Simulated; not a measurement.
# In2GaAs3: the cost of one run

Method: DFT PBE, scalar-relativistic, plane waves, PAW.

## Step 1: Starting point

Symmetry: I-4m2, No. 119, tetragonal system. Conventional cell: a = 4.280 Å, b = 4.280 Å, c = 18.120 Å, α = 90.00°, β = 90.00°, γ = 90.00°. In (site symmetry 2mm) is surrounded by 4 As at 2.66 to 2.67 Å. Around Ga (site symmetry -4m2) lie 4 As at 2.54 Å. As (site symmetry -4m2) is surrounded by 4 In at 2.66 Å. As (site symmetry 2mm) is surrounded by 2 Ga at 2.54 Å and 2 In at 2.67 Å.

Structure file:

```
CELL_PARAMETERS angstrom
6.42055 -2.14018 -9.06006
-2.14018 6.42055 -9.06006
8.56074 8.56074 0.00000
ATOMIC_POSITIONS crystal
In 0.66324 0.66324 0.16838
In 0.16324 0.16324 0.16838
In 0.41324 0.91324 0.41838
In 0.91324 0.41324 0.41838
In 0.16324 0.16324 0.66838
In 0.66324 0.66324 0.66838
In 0.91324 0.41324 0.91838
In 0.41324 0.91324 0.91838
In 0.58676 0.08676 0.08162
In 0.08676 0.58676 0.08162
In 0.33676 0.33676 0.33162
In 0.83676 0.83676 0.33162
In 0.08676 0.58676 0.58162
In 0.58676 0.08676 0.58162
In 0.83676 0.83676 0.83162
In 0.33676 0.33676 0.83162
Ga 0.00000 0.00000 0.00000
Ga 0.50000 0.50000 0.00000
Ga 0.75000 0.25000 0.25000
Ga 0.25000 0.75000 0.25000
Ga 0.50000 0.50000 0.50000
Ga 0.00000 0.00000 0.50000
Ga 0.25000 0.75000 0.75000
Ga 0.75000 0.25000 0.75000
As 0.12500 0.37500 0.00000
As 0.62500 0.87500 0.00000
As 0.87500 0.62500 0.25000
As 0.37500 0.12500 0.25000
As 0.62500 0.87500 0.50000
As 0.12500 0.37500 0.50000
As 0.37500 0.12500 0.75000
As 0.87500 0.62500 0.75000
As 0.29953 0.54953 0.16274
As 0.79953 0.04953 0.16274
As 0.04952 0.79952 0.41274
As 0.54952 0.29952 0.41274
As 0.79952 0.04952 0.66274
As 0.29952 0.54952 0.66274
As 0.54952 0.29952 0.91274
As 0.04952 0.79952 0.91274
As 0.20048 0.95048 0.08726
As 0.70048 0.45048 0.08726
As 0.95048 0.20048 0.33726
As 0.45048 0.70048 0.33726
As 0.70048 0.45048 0.58726
As 0.20048 0.95048 0.58726
As 0.45048 0.70048 0.83726
As 0.95048 0.20048 0.83726
```

The runs take a perfect supercell of 48 atoms; the defect goes to fractional position (0.125, 0.375, 0.000).

## Step 2: The perfect supercell

File input.yaml:

```yaml
crystal:
  lattice:
    - [6.420552, -2.140184, -9.060064]
    - [-2.140184, 6.420552, -9.060064]
    - [8.560736, 8.560736, 0.0]
  atoms:
    - { symbol: In, position: [0.663244, 0.663244, 0.168378] }
    - { symbol: In, position: [0.163244, 0.163244, 0.168378] }
    - { symbol: In, position: [0.413244, 0.913244, 0.418378] }
    - { symbol: In, position: [0.913244, 0.413244, 0.418378] }
    - { symbol: In, position: [0.163244, 0.163244, 0.668378] }
    - { symbol: In, position: [0.663244, 0.663244, 0.668378] }
    - { symbol: In, position: [0.913244, 0.413244, 0.918378] }
    - { symbol: In, position: [0.413244, 0.913244, 0.918378] }
    - { symbol: In, position: [0.586756, 0.086756, 0.081622] }
    - { symbol: In, position: [0.086756, 0.586756, 0.081622] }
    - { symbol: In, position: [0.336756, 0.336756, 0.331622] }
    - { symbol: In, position: [0.836756, 0.836756, 0.331622] }
    - { symbol: In, position: [0.086756, 0.586756, 0.581622] }
    - { symbol: In, position: [0.586756, 0.086756, 0.581622] }
    - { symbol: In, position: [0.836756, 0.836756, 0.831622] }
    - { symbol: In, position: [0.336756, 0.336756, 0.831622] }
    - { symbol: Ga, position: [0.0, 0.0, 0.0] }
    - { symbol: Ga, position: [0.5, 0.5, 0.0] }
    - { symbol: Ga, position: [0.75, 0.25, 0.25] }
    - { symbol: Ga, position: [0.25, 0.75, 0.25] }
    - { symbol: Ga, position: [0.5, 0.5, 0.5] }
    - { symbol: Ga, position: [0.0, 0.0, 0.5] }
    - { symbol: Ga, position: [0.25, 0.75, 0.75] }
    - { symbol: Ga, position: [0.75, 0.25, 0.75] }
    - { symbol: As, position: [0.125, 0.375, 0.0] }
    - { symbol: As, position: [0.625, 0.875, 0.0] }
    - { symbol: As, position: [0.875, 0.625, 0.25] }
    - { symbol: As, position: [0.375, 0.125, 0.25] }
    - { symbol: As, position: [0.625, 0.875, 0.5] }
    - { symbol: As, position: [0.125, 0.375, 0.5] }
    - { symbol: As, position: [0.375, 0.125, 0.75] }
    - { symbol: As, position: [0.875, 0.625, 0.75] }
    - { symbol: As, position: [0.299527, 0.549526, 0.162737] }
    - { symbol: As, position: [0.799527, 0.049527, 0.162737] }
    - { symbol: As, position: [0.049524, 0.799523, 0.412738] }
    - { symbol: As, position: [0.549524, 0.299524, 0.412738] }
    - { symbol: As, position: [0.799524, 0.049523, 0.662738] }
    - { symbol: As, position: [0.299524, 0.549524, 0.662738] }
    - { symbol: As, position: [0.549524, 0.299523, 0.912738] }
    - { symbol: As, position: [0.049524, 0.799524, 0.912738] }
    - { symbol: As, position: [0.200476, 0.950477, 0.087262] }
    - { symbol: As, position: [0.700476, 0.450476, 0.087262] }
    - { symbol: As, position: [0.950476, 0.200477, 0.337262] }
    - { symbol: As, position: [0.450476, 0.700476, 0.337262] }
    - { symbol: As, position: [0.700476, 0.450477, 0.587262] }
    - { symbol: As, position: [0.200476, 0.950476, 0.587262] }
    - { symbol: As, position: [0.450476, 0.700477, 0.837262] }
    - { symbol: As, position: [0.950476, 0.200476, 0.837262] }
basis:
  ecutwfc: 420
  fft_grid_basis: typed
kpoints:
  mp_grid: { grid: [1, 1, 1] }
hamiltonian:
  xc: pbe
  pseudopotentials: { kind: paw }
scf:
  occupations: { method: gaussian, width: 0.05 }
output:
  forces: true
  stress: false
  eigenvalues: true
  bader: false
  write_density: true
  volumetric_format: npy
```

Command:

```
$ dft run input.yaml --threads 8 --pin off --max-ram 16384MiB --backend cpu --events-out ev --progress --plain --runs-dir out
```

Q: Estimate wall time and peak memory on 8 threads of Arm Neoverse V2, shared host.

About 7.9 s, with a peak of 1.9 GiB.
